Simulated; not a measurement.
**Na2WO4 (Fd-3m): the listed cell**

Aim: the state of Na2WO4 (Fd-3m) with the cell held as listed.

Computed with an electronic-structure code (DFT PBE, scalar-relativistic, plane waves, PAW, unless a step's input says otherwise).

1 further run of the same task is left out (set aside as unsound or not needed).

## Step 1: Starting point

It takes space group Fd-3m (No. 227, cubic). The conventional cell has a = 9.130 Å, b = 9.130 Å, c = 9.130 Å, α = 90.00°, β = 90.00°, γ = 90.00°. Na (site symmetry -3m) has 6 O at 2.40 Å as nearest neighbours. Around W (site symmetry -43m) lie 4 O at 1.78 Å. Around O (site symmetry 3m) lie 1 W at 1.78 Å and 3 Na at 2.40 Å.

Structure file:

```cif
data_structure
_symmetry_space_group_name_H-M 'P 1'
_symmetry_Int_Tables_number 1
_cell_length_a 6.4557
_cell_length_b 6.4557
_cell_length_c 6.4557
_cell_angle_alpha 60.000
_cell_angle_beta 60.000
_cell_angle_gamma 60.000
_cell_volume 190.25
loop_
_atom_site_label
_atom_site_type_symbol
_atom_site_fract_x
_atom_site_fract_y
_atom_site_fract_z
_atom_site_occupancy
Na1 Na 0.62500 0.62500 0.62500 1
Na2 Na 0.12500 0.62500 0.62500 1
Na3 Na 0.62500 0.62500 0.12500 1
Na4 Na 0.62500 0.12500 0.62500 1
W1 W 0.00000 0.00000 0.00000 1
W2 W 0.25000 0.25000 0.25000 1
O1 O 0.88725 0.88725 0.88725 1
O2 O 0.91174 0.36275 0.36275 1
O3 O 0.88725 0.88725 0.33826 1
O4 O 0.36275 0.91174 0.36275 1
O5 O 0.33826 0.88725 0.88725 1
O6 O 0.36275 0.36275 0.36275 1
O7 O 0.88725 0.33826 0.88725 1
O8 O 0.36275 0.36275 0.91174 1
```

## Step 2: The listed cell

The input, input.yaml:

```yaml
crystal:
  lattice:
    - [0.0, 4.56487, 4.56487]
    - [4.56487, 0.0, 4.56487]
    - [4.56487, 4.56487, 0.0]
  atoms:
    - { symbol: Na, position: [0.625, 0.625, 0.625] }
    - { symbol: Na, position: [0.125, 0.625, 0.625] }
    - { symbol: Na, position: [0.625, 0.625, 0.125] }
    - { symbol: Na, position: [0.625, 0.125, 0.625] }
    - { symbol: W, position: [0.0, 0.0, 0.0] }
    - { symbol: W, position: [0.25, 0.25, 0.25] }
    - { symbol: O, position: [0.887246, 0.887246, 0.887246] }
    - { symbol: O, position: [0.911738, 0.362754, 0.362754] }
    - { symbol: O, position: [0.887246, 0.887246, 0.338262] }
    - { symbol: O, position: [0.362754, 0.911738, 0.362754] }
    - { symbol: O, position: [0.338262, 0.887246, 0.887246] }
    - { symbol: O, position: [0.362754, 0.362754, 0.362754] }
    - { symbol: O, position: [0.887246, 0.338262, 0.887246] }
    - { symbol: O, position: [0.362754, 0.362754, 0.911738] }
basis:
  ecutwfc: 420
  ecutrho_ratio: 4
kpoints:
  mp_grid: { grid: [6, 6, 6] }
hamiltonian:
  xc: pbe
scf:
  occupations: { method: gaussian, width: 0.05 }
output:
  forces: true
  stress: true
  eigenvalues: true
relax:
  f_tol: 0.01
  max_steps: 40
```

Launch:

```
> dft run input.yaml --threads 4 --pin off --max-ram 10240MiB --backend cpu --events-out ev --progress --plain --runs-dir out
```

The program printed:

```text
Warning: output.stress: scf.convergence.dr2_threshold = 1e-7 eV (the SCF's general default) is looser than the 1.4e-9 eV advised for a printed stress (1e-10 eV for each atom of the cell: 14). What an SCF threshold leaves in a stress goes as its square root, and in the free energy as the threshold itself, and one threshold admits the most on a small cell: of the crystals measured, under no hybrid functional and no lock of the moments, on runs that ended without the residual-converged pass, on stresses that held no estimate of that error, the worst erred by over 100 MPa in a component at 1e-7 eV an atom and by under 5 at 1e-10. Every solve of this run answers to scf.convergence.dr2_threshold, and the tensor of one is reported: a single SCF on the reported geometry and on this run's grids (its basis.xc_grid and basis.ecutrho_ratio typed), with scf.convergence.dr2_threshold at 1.4e-9 eV or tighter, prints it and tightens no other solve. Else set scf.convergence.dr2_threshold to 1.4e-9 eV or tighter. The threshold is an SCF's pass mark: one that does not reach it within its budget of iterations ends unconverged, or closes short of it on a stop that the run arms, and scf.convergence.dr2_threshold's page says what that costs each kind of run
Warning: RAYON_NUM_THREADS=4 ignored (pool sized by the plan → 4); use --threads N
Engine: dft, aarch64-unknown-linux-gnu
Pseudopotentials: kind: paw
Pseudopotential: Na, paw, valence charge 9, recommended cutoff 420 eV (normal), Na.paw
Pseudopotential: W, paw, valence charge 14, recommended cutoff 420 eV (normal), W.paw
Pseudopotential: O, paw, valence charge 6, recommended cutoff 420 eV (normal), O.paw
Functional definition: PBE
  parameter kappa = 0.804
  parameter beta = 0.06672455060314922
  exchange = pbe_x(kappa = kappa, mu = beta*pi^2/3)
  correlation = pbe_c(beta = beta)
Crystal: 14 atoms, lattice volume = 190.246 Å³
Basis set: ecut = 420 eV, 3719 PW (Γ), exchange–correlation on 90×90×90 points (8 copies of the dense FFT grid, shifted against one another)
Bands: 70, of which v1, the nominal top of the filled ones, is band 56 counted from 1 (55 counted from 0)
Symmetry: 48 space group operations
Space group: Fd-3m (ITA 227), of the structure as read, at distance tolerance 5.8e-5 Å
k-points: 16 of 216
Non-local potential: Na, projectors of the file, l = 0: 3, l = 1: 2, l = 2: 1
Non-local potential: W, projectors of the file, l = 0: 3, l = 1: 2, l = 2: 2, l = 3: 1
Non-local potential: O, projectors of the file, l = 0: 2, l = 1: 2, l = 2: 1
PAW form: soft (Blöchl's): semilocal exchange-correlation on the pseudo side does not see the compensation charge
PAW one-centre angular grid: Na, 110 points (default); XC on 64 Gauss nodes
PAW one-centre angular grid: W, 590 points (default); XC on 64 Gauss nodes
PAW one-centre angular grid: O, 110 points (default); XC on 64 Gauss nodes
Initial density: superposition of atomic densities (neutral atoms: chi_scale 0, normalization atom), corrected by the library's trained network
Initial wavefunctions: pseudopotential atomic-orbital guess
Functional: x = pbe(κ = 0.804, μ = 0.2195149727645171), c = pbe(β = 0.06672455060314922)
SCF iter   1: F=—  HF=-31265.399051 eV  |F-HF|=—  |Δ(HF+E_count)|=         —  Δρ=1.64e-3  dr2=1.24e-2  ethr=1.77e-3  ⟨swp⟩=6.3  Hψ=4233  notcnv=0  defer=1
preconditioner: auto → Resta (q_TF=auto, 2.498 Å⁻¹)  ε∞=3.4  [insulator: Δε(μ)=5.119 eV  Ē_g=16.413 eV  σ=0.050 eV  W_gap=1.00  n_scr=58 (ndim 8)  ℏωp=25.3 eV  f_vac=0.051  D(μ)=0.00/eV (n_scr^D=0)  ε∞_Penn≈3.4]
SCF iter   2: F=—  HF=-31265.398267 eV  |F-HF|=—  |Δ(HF+E_count)|=   7.84e-4  Δρ=9.72e-4  dr2=1.76e-3  ethr=1.11e-5  ⟨swp⟩=2.0  Hψ=1605  notcnv=0  defer=20
SCF iter   3: F=—  HF=-31265.398736 eV  |F-HF|=—  |Δ(HF+E_count)|=   4.69e-4  Δρ=4.79e-4  dr2=5.99e-4  ethr=1.57e-6  ⟨swp⟩=2.0  Hψ=1532  notcnv=0  defer=20
SCF iter   4: F=—  HF=-31265.398930 eV  |F-HF|=—  |Δ(HF+E_count)|=   1.94e-4  Δρ=1.51e-4  dr2=4.53e-5  ethr=5.35e-7  ⟨swp⟩=2.0  Hψ=1387  notcnv=0  defer=20
iter 5 did not close the SCF: its close was put off for the readings that it lacked (scf_convergence_deferred on its scf_iter line)
SCF iter   5: F=-31265.398991 eV  HF=-31265.398988 eV  |F-HF|=3.06e-6  |Δ(HF+E_count)|=   5.80e-5  Δρ=3.80e-5  dr2=2.35e-6  ethr=4.04e-8  ⟨swp⟩=2.0  Hψ=1611  notcnv=0  defer=20
SCF iter   6: F=-31265.398991 eV  HF=-31265.398991 eV  |F-HF|=1.09e-7  |Δ(HF+E_count)|=   3.46e-6  Δρ=1.01e-5  dr2=1.63e-7  ethr=2.09e-9  ⟨swp⟩=8.3  Hψ=4609  notcnv=0
SCF 1 converged in 6 iterations: F = -31265.398991 eV  dr2 = 1.63e-7
relax step   1: F+E_penalty+E_count = -31265.39899137 eV  Δ(F+E_penalty+E_count) = +0.000e0 eV  max|allowed force component| = 3.432e-1 eV/Å  Δτ_max = 0.0000 Å  (6 SCF iters, dr2 threshold 2.50e-6 eV, accepted)
Initial density: handed on by an earlier stage of this run
Initial wavefunctions: those handed on with the density
iter 1 solved again at ethr=4.94e-6 eV; its pass at ethr=3.10e-3 eV (dr2=5.53e-3 eV) is discarded
SCF iter   1: F=—  HF=-31265.428350 eV  |F-HF|=—  |Δ(HF+E_count)|=         —  Δρ=1.68e-3  dr2=5.95e-3  ethr=4.94e-6  ⟨swp⟩=1.1  Hψ=2837  notcnv=0  defer=93
preconditioner: auto → Resta (q_TF=auto, 2.498 Å⁻¹)  ε∞=3.4  [insulator: Δε(μ)=5.074 eV  Ē_g=16.338 eV  σ=0.050 eV  W_gap=1.00  n_scr=58 (ndim 8)  ℏωp=25.3 eV  f_vac=0.053  D(μ)=0.00/eV (n_scr^D=0)  ε∞_Penn≈3.4]
SCF iter   2: F=—  HF=-31265.426650 eV  |F-HF|=—  |Δ(HF+E_count)|=   1.70e-3  Δρ=5.77e-4  dr2=6.32e-4  ethr=4.94e-6  ⟨swp⟩=2.0  Hψ=1411  notcnv=0  defer=93
SCF iter   3: F=—  HF=-31265.426520 eV  |F-HF|=—  |Δ(HF+E_count)|=   1.29e-4  Δρ=1.62e-4  dr2=2.75e-5  ethr=5.64e-7  ⟨swp⟩=2.1  Hψ=1526  notcnv=0  defer=93
SCF iter   4: F=—  HF=-31265.426523 eV  |F-HF|=—  |Δ(HF+E_count)|=   2.67e-6  Δρ=9.96e-5  dr2=1.57e-5  ethr=6.57e-9  ⟨swp⟩=11.0  Hψ=4778  notcnv=0
SCF iter   5: F=-31265.426522 eV  HF=-31265.426521 eV  |F-HF|=1.63e-7  |Δ(HF+E_count)|=   1.50e-6  Δρ=1.30e-5  dr2=3.22e-7  ethr=6.57e-9  ⟨swp⟩=4.7  Hψ=4233  notcnv=0
SCF 2 converged in 5 iterations: F = -31265.426522 eV  dr2 = 3.22e-7
relax step   2: F+E_penalty+E_count = -31265.42652162 eV  Δ(F+E_penalty+E_count) = -2.753e-2 eV  max|allowed force component| = 5.426e-3 eV/Å  Δτ_max = 0.0115 Å  (5 SCF iters, dr2 threshold 7.36e-6 eV, accepted)
iter 1 solved again at ethr=2.96e-10 eV; its pass at ethr=3.10e-3 eV (dr2=3.32e-7 eV) is discarded
SCF iter   1: F=—  HF=-31265.426556 eV  |F-HF|=—  |Δ(HF+E_count)|=         —  Δρ=1.33e-5  dr2=3.32e-7  ethr=2.96e-10  ⟨swp⟩=1.0  Hψ=2720  notcnv=0
preconditioner: auto → Resta (q_TF=auto, 2.498 Å⁻¹)  ε∞=3.4  [insulator: Δε(μ)=5.089 eV  Ē_g=16.323 eV  σ=0.050 eV  W_gap=1.00  n_scr=58 (ndim 8)  ℏωp=25.3 eV  f_vac=0.053  D(μ)=0.00/eV (n_scr^D=0)  ε∞_Penn≈3.4]
SCF iter   2: F=—  HF=-31265.426522 eV  |F-HF|=—  |Δ(HF+E_count)|=   3.45e-5  Δρ=8.68e-6  dr2=1.19e-7  ethr=2.96e-10  ⟨swp⟩=2.1  Hψ=1816  notcnv=0
SCF iter   3: F=-31265.426522 eV  HF=-31265.426522 eV  |F-HF|=2.69e-8  |Δ(HF+E_count)|=   1.09e-7  Δρ=5.52e-6  dr2=7.80e-8  ethr=8.93e-11  ⟨swp⟩=4.0  Hψ=3389  notcnv=0
SCF 3 converged in 3 iterations: F = -31265.426522 eV  dr2 = 7.80e-8
relax step   3: F+E_penalty+E_count = -31265.42652166 eV  Δ(F+E_penalty+E_count) = -4.355e-8 eV  max|allowed force component| = 5.374e-3 eV/Å  Δτ_max = 0.0000 Å  (3 SCF iters, accepted)
SCF converged after 3 iterations
Free energy (F): -31265.426522 eV
Harris-Foulkes:  -31265.426522 eV  (|F-HF|=2.69e-8)
Internal energy: -31265.426522 eV  (E = F + TS)
E sigma→0 (E₀):  -31265.426522 eV
Fermi energy:    6.965896 eV
--- Per-component energies (eV) ---
  E_band       = -1454.797643
  E_kinetic    = 2778.212183
  E_local      = -10060.022192  (includes V_loc(G=0)·N_el)
  E_nonlocal   = 844.274061
  E_hartree    = 3551.164728
  E_xc         = -1278.612715
  E_vxc        = -1428.093844  (∫ρ·V_xc dr)
  E_paw        = -19440.246130  (= ΣΔE_a)
  E_vpaw       = -691.522461  (= ΣTr[D̂ρ^β])
  E_aug_tail   = 0.019955  (compensation charges beyond the density's cutoff)
  E_ewald      = -7660.216413
  E_smearing   = -0.000000  (= −TS)
  E_closure    = -0.000000  (closes the sum)
  Σ components = -31265.426522   (vs F -31265.426522, Δ=0.00e0)
--- Forces (eV/Å), atoms counted from 1 ---
  atom   1  Na     0.00000000     0.00000000     0.00000000
  atom   2  Na    -0.00000000     0.00000000     0.00000000
  atom   3  Na     0.00000000    -0.00000000    -0.00000000
  atom   4  Na    -0.00000000    -0.00000000     0.00000000
  atom   5  W     -0.00000000     0.00000000     0.00000000
  atom   6  W      0.00000000     0.00000000    -0.00000000
  atom   7  O     -0.00537428    -0.00537428    -0.00537428
  atom   8  O      0.00537428    -0.00537428    -0.00537428
  atom   9  O      0.00537428     0.00537428    -0.00537428
  atom  10  O     -0.00537428     0.00537428    -0.00537428
  atom  11  O     -0.00537428     0.00537428     0.00537428
  atom  12  O      0.00537428     0.00537428     0.00537428
  atom  13  O      0.00537428    -0.00537428     0.00537428
  atom  14  O     -0.00537428    -0.00537428     0.00537428
  max |Σ_I F_I| component: 9.54e-18 eV/Å
--- Stress (GPa, compression-positive) ---
        2.074421      -0.000000       0.000000
        0.000000       2.074421       0.000000
       -0.000000       0.000000       2.074421
  P = ⅓ Tr σ = 2.0744 GPa (20.744 kbar)
--- Band table (eV; the first three rows and the last of 16) ---
  k-point 0: bands = ["-68.5216", "-68.5212", "-43.9538", "-43.9440", "-43.9440", "-43.9440", "-32.9796", "-32.9796", "-32.9796", "-32.9731", "-32.9731", "-32.9731", "-16.0515", "-15.9512", "-15.9512", "-15.9512", "-15.8697", "-15.8697", "-15.8564", "-15.8564", "-15.8564", "-15.8226", "-15.8226", "-15.8226", "-11.9751", "-11.4464", "-11.1213", "-11.1213", "-11.1213", "-11.0576", "-11.0576", "-11.0576", "0.9441", "0.9441", "1.1284", "1.1284", "1.1284", "1.4655", "1.6704", "1.6704", "1.6704", "1.8671", "2.2835", "2.2835", "2.6536", "2.6536", "2.6536", "4.0077", "4.0077", "4.0077", "4.2865", "4.2865", "4.2865", "4.4210", "4.4210", "4.4210", "9.5103", "9.6335", "9.6335", "9.7624", "9.7624", "10.7340", "10.7340", "10.7340", "12.3144", "12.3144", "12.3144", "14.2450", "14.2853", "14.6011"]
  k-point 1: bands = ["-68.5216", "-68.5212", "-43.9534", "-43.9445", "-43.9440", "-43.9440", "-32.9798", "-32.9798", "-32.9795", "-32.9731", "-32.9729", "-32.9729", "-16.0442", "-15.9505", "-15.9469", "-15.9469", "-15.8694", "-15.8694", "-15.8660", "-15.8569", "-15.8569", "-15.8267", "-15.8267", "-15.8226", "-11.9347", "-11.4724", "-11.1510", "-11.1187", "-11.1187", "-11.0605", "-11.0605", "-11.0448", "0.9820", "0.9820", "1.0528", "1.1235", "1.1235", "1.4131", "1.6648", "1.6648", "1.7135", "1.9616", "2.2147", "2.2147", "2.7367", "2.7367", "2.7715", "3.9938", "3.9938", "4.0272", "4.1463", "4.2512", "4.2512", "4.3885", "4.3885", "4.3989", "9.6471", "9.6471", "9.7749", "9.7858", "9.7858", "10.6868", "10.7522", "10.7522", "11.9292", "12.2867", "12.2867", "13.9291", "14.2562", "14.7689"]
  k-point 2: bands = ["-68.5215", "-68.5213", "-43.9522", "-43.9457", "-43.9440", "-43.9440", "-32.9802", "-32.9802", "-32.9795", "-32.9731", "-32.9725", "-32.9725", "-16.0277", "-15.9466", "-15.9371", "-15.9371", "-15.8894", "-15.8681", "-15.8681", "-15.8592", "-15.8592", "-15.8355", "-15.8355", "-15.8226", "-11.8344", "-11.5355", "-11.2146", "-11.1127", "-11.1127", "-11.0674", "-11.0674", "-11.0235", "0.8901", "1.0533", "1.0533", "1.1317", "1.1317", "1.3742", "1.6687", "1.6687", "1.8451", "2.0486", "2.0486", "2.0866", "2.9388", "2.9388", "3.0400", "3.8076", "3.8864", "3.8864", "4.0755", "4.2246", "4.2246", "4.3235", "4.3235", "4.3457", "9.6738", "9.6738", "9.8325", "9.8325", "10.2519", "10.7893", "10.7893", "10.8027", "11.3887", "12.2311", "12.2311", "13.2005", "14.3019", "15.2023"]
  k-point 15: bands = ["-68.5214", "-68.5214", "-43.9489", "-43.9489", "-43.9440", "-43.9440", "-32.9812", "-32.9812", "-32.9763", "-32.9763", "-32.9715", "-32.9715", "-15.9823", "-15.9823", "-15.9138", "-15.9138", "-15.8934", "-15.8934", "-15.8714", "-15.8714", "-15.8475", "-15.8475", "-15.8361", "-15.8361", "-11.6567", "-11.6567", "-11.1925", "-11.1925", "-11.0939", "-11.0939", "-11.0451", "-11.0451", "0.8076", "0.8076", "1.2190", "1.2190", "1.5533", "1.5533", "1.5913", "1.5913", "1.6288", "1.6288", "2.1794", "2.1794", "3.1792", "3.1792", "3.4213", "3.4213", "3.9056", "3.9056", "4.0361", "4.0361", "4.1542", "4.1542", "4.2495", "4.2495", "9.6601", "9.6601", "9.8802", "9.8802", "10.5630", "10.5630", "10.9523", "10.9523", "11.8492", "11.8492", "12.7346", "12.7346", "13.7050", "13.7050"]
--- Relaxed structure (3 steps of the walk, 3 accepted, 0 SCFs on fresh bases) ---
  F+E_penalty+E_count = -31265.42652166 eV   max|allowed force component| = 5.374e-3 eV/Å
  atoms:
    - { symbol: Na, position: [0.6249999999999999, 0.6249999999999999, 0.6249999999999999] }
    - { symbol: Na, position: [0.125, 0.6249999999999999, 0.6249999999999998] }
    - { symbol: Na, position: [0.6249999999999999, 0.6249999999999999, 0.125] }
    - { symbol: Na, position: [0.6249999999999999, 0.125, 0.6249999999999998] }
    - { symbol: W, position: [1.1536198923050946e-19, -1.0178999049750831e-19, -2.035799809950206e-20] }
    - { symbol: W, position: [0.24999999999999997, 0.24999999999999997, 0.24999999999999997] }
    - { symbol: O, position: [0.8865185523637813, 0.8865185523637813, 0.8865185523637813] }
    - { symbol: O, position: [0.9095556570913443, 0.3634814476362185, 0.3634814476362185] }
    - { symbol: O, position: [0.8865185523637813, 0.8865185523637813, 0.34044434290865544] }
    - { symbol: O, position: [0.3634814476362185, 0.9095556570913443, 0.3634814476362185] }
    - { symbol: O, position: [0.34044434290865544, 0.8865185523637813, 0.8865185523637812] }
    - { symbol: O, position: [0.3634814476362185, 0.3634814476362185, 0.3634814476362185] }
    - { symbol: O, position: [0.8865185523637813, 0.34044434290865544, 0.8865185523637812] }
    - { symbol: O, position: [0.3634814476362185, 0.3634814476362185, 0.9095556570913443] }
```

Wall time 9.7 s (4 threads of Arm Neoverse V1, shared host); peak memory 0.7 GiB.

Step by step:

```
step  energy from step 1 (meV/atom)  largest force component (eV/Å)
   1                            0.0                           0.343
   2                           -2.0                           0.005
   3                           -2.0                           0.005
```

Step 1 is the start.

In short: volume 13.589 Å³/atom, pressure 2.07 GPa, gap on the mesh 5.09 eV.

## Step 3: Outcome

```
         quantity                                                                      value
           volume                                                             13.589 Å³/atom
         pressure                                                                   2.07 GPa
conventional cell  a = 9.130 Å, b = 9.130 Å, c = 9.130 Å, α = 90.00°, β = 90.00°, γ = 90.00°
  gap on the mesh                                                                    5.09 eV
```

Held at the listed cell, this level shows 2.1 GPa, so it wants a larger volume. Spin–orbit coupling is left out, though the cell holds W; in elements this heavy it can shift levels and gaps by tenths of an eV.

These are semilocal Kohn-Sham gaps, which aren't the measured quantity. Such gaps usually fall short of the measured ones.
